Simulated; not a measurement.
# F on Ag (001)

This session takes Ag and sets out to prepare the clean (001) slab, then compare the adsorption sites of F.

Computed with an electronic-structure code (DFT r2SCAN, scalar-relativistic, plane waves, PAW, unless a step's input says otherwise).

1 further run of the same task is left out (set aside as unsound or not needed).

## (1) The structure to begin with

Symmetry: P6_3/mmc, No. 194, hexagonal system. Conventional cell: a = 2.904 Å, b = 2.904 Å, c = 4.748 Å, α = 90.00°, β = 90.00°, γ = 120.00°. Ag (site symmetry -6m2) has 12 Ag at 2.90 to 2.91 Å in its first shell of neighbours.

As a file:

```xyz
2
Lattice="2.9037 0.0000 0.0000 -1.4518 2.5147 0.0000 0.0000 0.0000 4.7478" Properties=species:S:1:pos:R:3 pbc="T T T"
Ag    0.0000    1.6764    1.1870
Ag    1.4518    0.8382    3.5609
```

It is the result of an earlier relaxation at this level (volume 17.33 Å³/atom; gap on the mesh: none (metal)).

## (2) Cutting the slab

Miller indices refer to the conventional cell of the relaxed bulk, P6_3/mmc (No. 194): a = 2.904 Å, b = 2.904 Å, c = 4.748 Å, α = 90.00°, β = 90.00°, γ = 120.00°.

A (001) slab, 7.1 Å thick as cut, with 17 Å of vacuum; its outer planes are Ag (top) and Ag (bottom).

The slab as cut. Its planes from the bottom up:

```tsv
plane	atoms per cell	height over the lowest (Å)
1	Ag	0.00
2	Ag	2.37
3	Ag	4.75
4	Ag	7.12
```

## (3) Relaxing the clean slab

The input, input.yaml:

```yaml
crystal:
  lattice:
    - [2.9036957659, 0.0, 0.0]
    - [-1.4518478829, 2.5146742981, 0.0]
    - [0.0, 0.0, 24.1217694939]
  atoms:
    - { symbol: Ag, position: [0.6666666667, 0.3333333333, 0.3523787922] }
    - { symbol: Ag, position: [0.3333333333, 0.6666666667, 0.4507929307] }
    - { symbol: Ag, position: [0.6666666667, 0.3333333333, 0.5492070693] }
    - { symbol: Ag, position: [0.3333333333, 0.6666666667, 0.6476212078] }
basis:
  ecutwfc: 500
kpoints:
  mp_grid: { grid: [12, 12, 1] }
hamiltonian:
  xc: r2scan
scf:
  occupations: { method: gaussian, width: 0.1 }
output:
  forces: true
  eigenvalues: true
  write_density: true
  write_potential: true
  elf: true
  volumetric_format: npy
relax:
  adjacent_minimum: "off"
  f_tol: 0.03
  max_steps: 70
  constraints: [{ sites: [0, 1] }]
efield:
  axis: 3
  dipole_correction: true
  ramp_width: 0.04
```

On the command line:

```sh
$ dft run input.yaml --threads 2 --pin off --max-ram 5120MiB --backend cpu --events-out ev --progress --plain --runs-dir out
```

Output:

```text
Warning: RAYON_NUM_THREADS=2 ignored (pool sized by the plan → 2); use --threads N
Engine: dft, x86_64-unknown-linux-gnu
Pseudopotentials: kind: paw
Pseudopotential: Ag, paw, valence charge 19, recommended cutoff 500 eV (meta_gga), Ag.paw
Functional definition: r2SCAN
  parameter k0 = 0.174
  parameter k1 = 0.065
  parameter a1 = 4.9479
  exchange = r2scan_x(k0 = k0, k1 = k1, a1 = a1)
  correlation = r2scan_c
Crystal: 4 atoms, lattice volume = 176.134 Å³
Basis set: ecut = 500 eV, 4431 PW (Γ), exchange–correlation on 96×96×720 points (64 copies of the dense FFT grid, shifted against one another)
Bands: 46, of which v1, the nominal top of the filled ones, is band 38 counted from 1 (37 counted from 0)
Symmetry: 6 space group operations
k-points: 19 of 144 (time reversal used)
Non-local potential: Ag, projectors of the file, l = 0: 3, l = 1: 2, l = 2: 2, l = 3: 1
PAW form: soft (Blöchl's): semilocal exchange-correlation on the pseudo side does not see the compensation charge
PAW frozen core: Ag, regenerated for the run's functional (the file was generated under x = pbe(κ = 0.804, μ = 0.2195149727645171), c = pbe(β = 0.06672455060314922))
PAW one-centre angular grid: Ag, 590 points (default); XC on 160 Gauss nodes
Initial density: superposition of atomic densities (neutral atoms: chi_scale 0, normalization atom), corrected by the library's trained network
Initial wavefunctions: pseudopotential atomic-orbital guess
Functional: x = r2scan, c = r2scan; τ floored in thin density (d = 2e-4 eV/Å³)
SCF iter   1: F=—  HF=-30414.955747 eV  |F-HF|=—  |Δ(HF+E_count)|=         —  Δρ=7.37e-3  dr2=1.29e-1  dr2_τ=2.77e-3  ethr=1.77e-3  p=0.000 e·Å  D=3.03e-13 V/Å  ΔV_dip=-0.00 eV  dr2_dipole=1.14e-7  V_vac-E_F(+/−)=4.50/4.50 eV  ⟨swp⟩=8.3  Hψ=3681  notcnv=0  defer=17
efield: sawtooth ramp at fractional position 0.9800 (placed from the atoms, in the widest stretch of the axis that holds none; the zero of the levels goes with the place), width 0.0400; the density the first Hamiltonian is built on has a dipole p = 0.000 e·Å; the dipole correction subtracts the counter field D = 3.03e-13 V/Å, which shifts the + side's vacuum level by -0.00 eV against the − side's; the planar-averaged density in the ramp window peaks in size at 5.6e-6 e/Å³
preconditioner: auto → LDOS  [insulator: Δε(μ)=0.321 eV  Ē_g=9.882 eV  σ=0.100 eV  W_gap=0.67  n_scr=18 (ndim 8)  ℏωp=18.6 eV  f_vac=0.566  D(μ)=1.02/eV (n_scr^D=6)  ε∞_Penn≈4.5  β→1.0]
SCF iter   2: F=—  HF=-30414.974835 eV  |F-HF|=—  |Δ(HF+E_count)|=   1.91e-2  Δρ=9.32e-3  dr2=1.35e-1  dr2_τ=6.40e-3  ethr=1.70e-4  p=-0.000 e·Å  D=-7.56e-6 V/Å  ΔV_dip=0.00 eV  dr2_dipole=5.24e-7  V_vac-E_F(+/−)=4.38/4.38 eV  ⟨swp⟩=2.4  Hψ=1833  notcnv=0  defer=42
SCF iter   3: F=—  HF=-30414.942821 eV  |F-HF|=—  |Δ(HF+E_count)|=   3.20e-2  Δρ=2.22e-3  dr2=7.48e-3  dr2_τ=4.32e-4  ethr=1.70e-4  p=0.000 e·Å  D=1.01e-5 V/Å  ΔV_dip=-0.00 eV  dr2_dipole=1.25e-8  V_vac-E_F(+/−)=4.45/4.45 eV  ⟨swp⟩=2.1  Hψ=1542  notcnv=0  defer=42
SCF iter   4: F=—  HF=-30414.940477 eV  |F-HF|=—  |Δ(HF+E_count)|=   2.34e-3  Δρ=2.70e-4  dr2=3.83e-4  dr2_τ=1.47e-5  ethr=9.84e-6  p=0.000 e·Å  D=2.68e-6 V/Å  ΔV_dip=-0.00 eV  dr2_dipole=2.32e-9  V_vac-E_F(+/−)=4.47/4.47 eV  ⟨swp⟩=2.9  Hψ=1757  notcnv=0  defer=40
SCF iter   5: F=—  HF=-30414.940465 eV  |F-HF|=—  |Δ(HF+E_count)|=   1.24e-5  Δρ=1.02e-4  dr2=3.09e-5  dr2_τ=1.82e-6  ethr=5.04e-7  p=0.000 e·Å  D=1.23e-6 V/Å  ΔV_dip=-0.00 eV  dr2_dipole=6.92e-11  V_vac-E_F(+/−)=4.46/4.46 eV  ⟨swp⟩=2.0  Hψ=1226  notcnv=0  defer=40
SCF iter   6: F=-30414.940483 eV  HF=-30414.940483 eV  |F-HF|=3.49e-7  |Δ(HF+E_count)|=   1.84e-5  Δρ=4.40e-5  dr2=4.42e-6  dr2_τ=2.13e-7  ethr=2.96e-8  p=0.000 e·Å  D=4.71e-8 V/Å  ΔV_dip=-0.00 eV  dr2_dipole=1.97e-11  V_vac-E_F(+/−)=4.46/4.46 eV  ⟨swp⟩=19.2  Hψ=8942  notcnv=0
SCF 1 converged in 6 iterations: F = -30414.940483 eV  dr2 = 4.42e-6
relax step   1: F+E_penalty+E_count = -30414.94048337 eV  Δ(F+E_penalty+E_count) = +0.000e0 eV  max|allowed force component| = 5.569e-2 eV/Å  Δτ_max = 0.0000 Å  (6 SCF iters, dr2 threshold 2.25e-5 eV, accepted)
[... 15 lines left out ...]
relax step   2: F+E_penalty+E_count = -30414.94142861 eV  Δ(F+E_penalty+E_count) = -9.452e-4 eV  max|allowed force component| = 6.071e-2 eV/Å  Δτ_max = 0.0844 Å  (9 SCF iters, accepted)
[... 11 lines left out ...]
relax step   3: F+E_penalty+E_count = -30414.94257429 eV  Δ(F+E_penalty+E_count) = -1.146e-3 eV  max|allowed force component| = 4.754e-3 eV/Å  Δτ_max = 0.0321 Å  (8 SCF iters, accepted)
iter 1 solved again at ethr=1.08e-10 eV; its pass at ethr=3.10e-3 eV (dr2=8.24e-8 eV) is discarded
SCF iter   1: F=—  HF=-30414.942574 eV  |F-HF|=—  |Δ(HF+E_count)|=         —  Δρ=5.51e-6  dr2=8.25e-8  dr2_τ=4.04e-9  ethr=1.08e-10  p=0.000 e·Å  D=3.20e-4 V/Å  ΔV_dip=-0.01 eV  dr2_dipole=5.71e-9  V_vac-E_F(+/−)=4.45/4.46 eV  ⟨swp⟩=1.0  Hψ=2991  notcnv=0
efield: sawtooth ramp at fractional position 0.9800 (kept from the solve that this one continues, or follows in the run), width 0.0400; the density the first Hamiltonian is built on has a dipole p = 0.000 e·Å; the dipole correction subtracts the counter field D = 3.20e-4 V/Å, which shifts the + side's vacuum level by -0.01 eV against the − side's; the planar-averaged density in the ramp window peaks in size at 2.8e-6 e/Å³
preconditioner: auto → LDOS  [insulator: Δε(μ)=0.339 eV  Ē_g=9.779 eV  σ=0.100 eV  W_gap=0.75  n_scr=18 (ndim 8)  ℏωp=18.6 eV  f_vac=0.569  D(μ)=1.05/eV (n_scr^D=6)  ε∞_Penn≈4.6  β→1.0]
SCF iter   2: F=-30414.942574 eV  HF=-30414.942574 eV  |F-HF|=7.95e-8  |Δ(HF+E_count)|=   4.18e-8  Δρ=6.70e-6  dr2=8.65e-8  dr2_τ=3.46e-9  ethr=1.08e-10  p=0.000 e·Å  D=3.12e-4 V/Å  ΔV_dip=-0.01 eV  dr2_dipole=7.20e-9  V_vac-E_F(+/−)=4.45/4.46 eV  ⟨swp⟩=12.1  Hψ=6554  notcnv=0
SCF 4 converged in 2 iterations: F = -30414.942574 eV  dr2 = 8.65e-8
WARN: The output density's exchange-correlation potential varies sharply where the density is thin. Do not read a vacuum level from v_tot or v_xc, or from such a field of the output density. On a cell that repeats whose density bears no net charge and no dipole along the vacuum's axis use v_es (v_loc + v_h of the components); under efield.dipole_correction with no amplitude use v_es + v_field, which holds any external_charges[].barrier, or the levels of the report's work_function block, which leave it out; under a non-zero efield.amplitude the vacuum is tilted and has no level; on a cell that repeats and bears such a dipole with no correction it is tilted too, and efield.dipole_correction with no amplitude gives each side of its ramp a level where efield: is served; in a cell that repeats whose density bears a net charge (total_charge, or a fill off its count) it is curved and has none; of a slab under crystal.periodic whose density bears no net charge use v_es, which has a level on each side, short of where the two are joined; of another it falls or rises all the way out and has none; of a slab beside external_charges read slab_vacuum_level instead, which it has where they leave it neutral. The grid or the basis barely resolves most such structure, and the values can differ between equally converged runs; as a rule a tighter scf.convergence.dr2_threshold does not remove it. Where the density itself ripples (under the LDA too) a higher basis.ecutwfc lessens it. The files hold the spikes' plane waves up to the density's cutoff. Files: v_tot_of_output_density and the like, and their columns of v_z.tsv (output.write_potential); v_xc_of_output_density and the like, and their columns of v_comp_z.tsv (output.write_potential_components). Measured: with its Gaussian average of σ = 0.25 Å subtracted twice, the exchange-correlation potential is over 0.1 eV at 981 of the grid points where the equally averaged density (valence and model cores) is under 1e-3 e/Å³, and 0.357 eV at the most among them, at an averaged density of 4.7e-9 e/Å³. The input density's (outcome.potential() and, of a run that writes arrays, v_tot and v_xc) is over 0.1 eV, so measured, at 199 points of its own thin density, 0.310 eV at the most. See output.write_potential in the manual, Limitations
SCF converged after 2 iterations
Free energy (F): -30414.942574 eV
Harris-Foulkes:  -30414.942574 eV  (|F-HF|=7.95e-8)
Internal energy: -30414.937316 eV  (E = F + TS)
E sigma→0 (E₀):  -30414.939945 eV
Entropy (-TS):   -0.005259 eV (-1.315 meV/atom)
Fermi energy:    4.019095 eV
Dipole field:    D = 0.000434 V/Å  (p = 0.000423 e·Å, saw-weighted, corrected)
Work function:   Φ+ = 4.4516 eV   Φ− = 4.4621 eV
Levels:          The Fermi level and band energies are counted from a zero that moves with the ramp; work functions are not
--- Per-component energies (eV) ---
  E_band       = -2019.843093
  E_kinetic    = 2111.844012
  E_local      = -119053.090660  (includes V_loc(G=0)·N_el)
  E_nonlocal   = 326.205541
  E_hartree    = 58640.258553
  E_xc         = -712.006448
  E_vxc        = -1049.535882  (∫ρ·V_xc dr)
  E_paw        = -15690.932051  (= ΣΔE_a)
  E_vpaw       = -1711.704302  (= ΣTr[D̂ρ^β])
  E_aug_tail   = 0.000248  (compensation charges beyond the density's cutoff)
  E_vtau       = 75.960910  (kinetic-family band-sum trace: ∫τ·v_τ [+ j·A + Jᵃ·Aᵃ] dr)
  E_efield     = 0.000000  (sawtooth field / dipole correction)
  E_vefield    = 0.000704  (∫n·V_field dr)
  E_ewald      = 43964.820732
  E_core_change = -2.037243  (= ΣΔE_core)
  E_smearing   = -0.005259  (= −TS)
  E_closure    = 0.000000  (closes the sum)
  Σ components = -30414.942574   (vs F -30414.942574, Δ=0.00e0)
--- Forces (eV/Å), atoms counted from 1 ---
  atom   1  Ag     0.00000000    -0.00000000     0.05216086
  atom   2  Ag    -0.00000000     0.00000000    -0.05639912
  atom   3  Ag    -0.00000000     0.00000000     0.00484813
  atom   4  Ag     0.00000000     0.00000000    -0.00038068
  max |Σ_I F_I| component: 2.29e-4 eV/Å
--- Band table (eV; the first three rows and the last of 19) ---
  k-point 0: bands = ["-90.6068", "-90.5956", "-90.4473", "-90.4375", "-53.2825", "-53.1983", "-53.1597", "-53.1597", "-53.1448", "-53.1448", "-53.0378", "-53.0268", "-53.0154", "-53.0154", "-53.0063", "-53.0063", "-3.4565", "-2.6232", "-2.4507", "-2.2839", "-1.0718", "-1.0436", "-1.0436", "-0.9877", "-0.9877", "-0.8606", "-0.7835", "-0.7835", "-0.7358", "-0.7358", "-0.2074", "-0.2074", "0.1903", "0.1903", "0.4845", "0.4845", "0.5584", "0.6008", "0.6008", "3.0344", "4.3531", "8.2306", "8.3649", "9.3683", "9.7139", "11.4411"]
[... 3 lines left out ...]
--- Relaxed structure (3 steps of the walk, 3 accepted, 0 SCFs on fresh bases) ---
  F+E_penalty+E_count = -30414.94257429 eV   max|allowed force component| = 4.754e-3 eV/Å
  atoms:
    - { symbol: Ag, position: [0.6666666666666667, 0.33333333333333337, 0.35237879219999996] }
    - { symbol: Ag, position: [0.33333333333333326, 0.6666666666666667, 0.4507929306999999] }
    - { symbol: Ag, position: [0.6666666666666667, 0.33333333333333337, 0.5478416798622342] }
    - { symbol: Ag, position: [0.33333333333333326, 0.6666666666666667, 0.6454510966956174] }
```

Run time: 65 s. Hardware: 2 threads of Intel Xeon Platinum 8488C (Sapphire Rapids), shared host; peak memory 0.92 GiB.

Step by step:

| step | energy from step 1 (eV/cell) | largest force component (eV/Å) |
| --- | --- | --- |
| 1 | 0.0000 | 0.0557 |
| 2 | -0.0009 | 0.0607 |
| 3 | -0.0021 | 0.0048 |

Step 1 is the start.

The cell repeats along c, and a dipole correction in the vacuum removes the field between the copies.

Atoms 1, 2 (counted from 1; the input counts from 0) are held at their places.

Read from this run: work function 4.45 eV.

Plane-averaged electrostatic potential energy of an electron across the slab, counted from the Fermi level:

z (Å), V (eV) and a bar:
```
     2.68       4.46 ##############################
     2.95       4.46 ##############################
     3.48       4.46 ##############################
     3.75       4.46 ##############################
     4.29       4.46 ##############################
     4.56       4.46 ##############################
     5.09       4.45 ##############################
     5.36       4.45 ##############################
     5.63       4.43 ##############################
     6.16       4.34 ##############################
     6.43       4.23 ##############################
     6.97       3.56 ############################
     7.24       2.68 ###########################
     7.77      -3.41 ################
     8.04      -8.22 #######
     8.31     -11.55 #
     8.84      -9.91 ####
     9.11      -5.60 ############
     9.65       0.76 #######################
     9.92      -0.35 #####################
    10.45      -8.96 ######
    10.72     -11.90 #
    10.99     -12.09 
    11.52      -5.01 #############
    11.79      -0.77 #####################
    12.33      -1.19 ####################
    12.60      -5.60 ############
    13.13     -12.23 
    13.40     -11.68 #
    13.67      -8.45 #######
    14.21      -0.09 ######################
    14.47       0.56 #######################
    15.01      -6.54 ##########
    15.28     -10.56 ###
    15.81     -11.10 ##
    16.08      -7.35 #########
    16.35      -2.48 ##################
    16.89       2.90 ###########################
    17.15       3.66 #############################
    17.69       4.25 ##############################
    17.96       4.35 ##############################
    18.49       4.42 ##############################
    18.76       4.44 ##############################
    19.03       4.44 ##############################
    19.57       4.45 ##############################
    19.83       4.45 ##############################
    20.37       4.45 ##############################
    20.64       4.45 ##############################
    21.17       4.45 ##############################
    21.44       4.45 ##############################
```

Density in a lattice plane of the grid's cell (edges 2.90 and 24.12 Å, at 0.333 of the third edge), which holds Ag.

Values in e/Å³, 12 rows by 6 columns:
```
 0.00  0.00  0.00  0.00  0.00  0.00
 0.00  0.00  0.00  0.00  0.00  0.00
 0.00  0.00  0.00  0.00  0.00  0.00
 0.40  0.67  0.40  0.17  0.11  0.17
 0.22  0.14  0.22  0.80  1.68  0.80
 0.18  0.16  0.18  0.27  0.37  0.27
 0.23  0.30  0.23  0.16  0.15  0.16
 0.44  0.17  0.45  4.36 10.05  4.35
 0.00  0.00  0.00  0.00  0.00  0.00
 0.00  0.00  0.00  0.00  0.00  0.00
 0.00  0.00  0.00  0.00  0.00  0.00
 0.00  0.00  0.00  0.00  0.00  0.00
```
Columns run along the first of these edges and rows up along the second, over one cell in 6 and 12 even steps from the bottom left corner. Atoms in the plane (fractional): Ag at (0.67, 0.35), Ag at (0.67, 0.55).

ELF in the same plane.

Values, 12 rows by 6 columns:
```
0.00 0.00 0.00 0.00 0.00 0.00
0.00 0.00 0.00 0.00 0.00 0.00
0.04 0.04 0.04 0.03 0.03 0.03
0.22 0.28 0.22 0.17 0.19 0.17
0.16 0.16 0.16 0.28 0.37 0.28
0.16 0.17 0.16 0.17 0.20 0.17
0.16 0.18 0.16 0.16 0.18 0.16
0.23 0.16 0.23 0.52 0.64 0.52
0.04 0.04 0.04 0.04 0.05 0.04
0.00 0.00 0.00 0.00 0.00 0.00
0.00 0.00 0.00 0.00 0.00 0.00
0.00 0.00 0.00 0.00 0.00 0.00
```
Columns run along the first of these edges and rows up along the second, over one cell in 6 and 12 even steps from the bottom left corner. Atoms in the plane (fractional): Ag at (0.67, 0.35), Ag at (0.67, 0.55).

Both are smooth fields of the valence electrons: close to the nuclei they are not physical.

## (4) Changed: ecutrho_ratio 6

The input, input.yaml:

```yaml
crystal:
  lattice:
    - [2.9036957659, 0.0, 0.0]
    - [-1.4518478829, 2.5146742981, 0.0]
    - [0.0, 0.0, 24.1217694939]
  atoms:
    - { symbol: Ag, position: [0.6666666667, 0.3333333333, 0.3523787922] }
    - { symbol: Ag, position: [0.3333333333, 0.6666666667, 0.4507929307] }
    - { symbol: Ag, position: [0.6666666667, 0.3333333333, 0.5478416799] }
    - { symbol: Ag, position: [0.3333333333, 0.6666666667, 0.6454510967] }
basis:
  ecutwfc: 500
  ecutrho_ratio: 6
kpoints:
  mp_grid: { grid: [12, 12, 1] }
hamiltonian:
  xc: r2scan
scf:
  occupations: { method: gaussian, width: 0.1 }
output:
  forces: true
  eigenvalues: true
efield:
  axis: 3
  dipole_correction: true
  ramp_width: 0.04
```

On the command line:

```sh
$ dft run input.yaml --threads 2 --pin off --max-ram 5120MiB --backend cpu --events-out ev --progress --plain --runs-dir out
```

Output, shortened:

```text
Warning: RAYON_NUM_THREADS=2 ignored (pool sized by the plan → 2); use --threads N
[...]
Pseudopotentials: kind: paw
Pseudopotential: Ag, paw, valence charge 19, recommended cutoff 500 eV (meta_gga), Ag.paw
Functional definition: r2SCAN
[...]
Crystal: 4 atoms, lattice volume = 176.134 Å³
Basis set: ecut = 500 eV, 4431 PW (Γ), exchange–correlation on 108×108×864 points (64 copies of the dense FFT grid, shifted against one another)
[...]
Work function:   Φ+ = 4.4532 eV   Φ− = 4.4610 eV
Levels:          The Fermi level and band energies are counted from a zero that moves with the ramp; work functions are not
[...]
--- Forces (eV/Å), atoms counted from 1 ---
  atom   1  Ag    -0.00000000    -0.00000000     0.05216399
  atom   2  Ag     0.00000000     0.00000000    -0.05644393
  atom   3  Ag    -0.00000000    -0.00000000     0.00485125
  atom   4  Ag    -0.00000000     0.00000000    -0.00057481
[...]
--- Band table (eV; the first three rows and the last of 19) ---
[...]
```

It took 16 s on 2 threads of Intel Xeon Platinum 8488C (Sapphire Rapids), shared host; peak memory 1.1 GiB.

```tsv
run	ending	energy change	gap (eV)	force (eV/Å)	cycles	time
step 3	converged	0	0.00	0.06	-	65 s
variant	converged	0.0 meV/atom	0.00	0.06	8	16 s
```

Changing the numerical grids hardly moves the energy: 0.0 meV/atom.

[end of part 1 of 4]
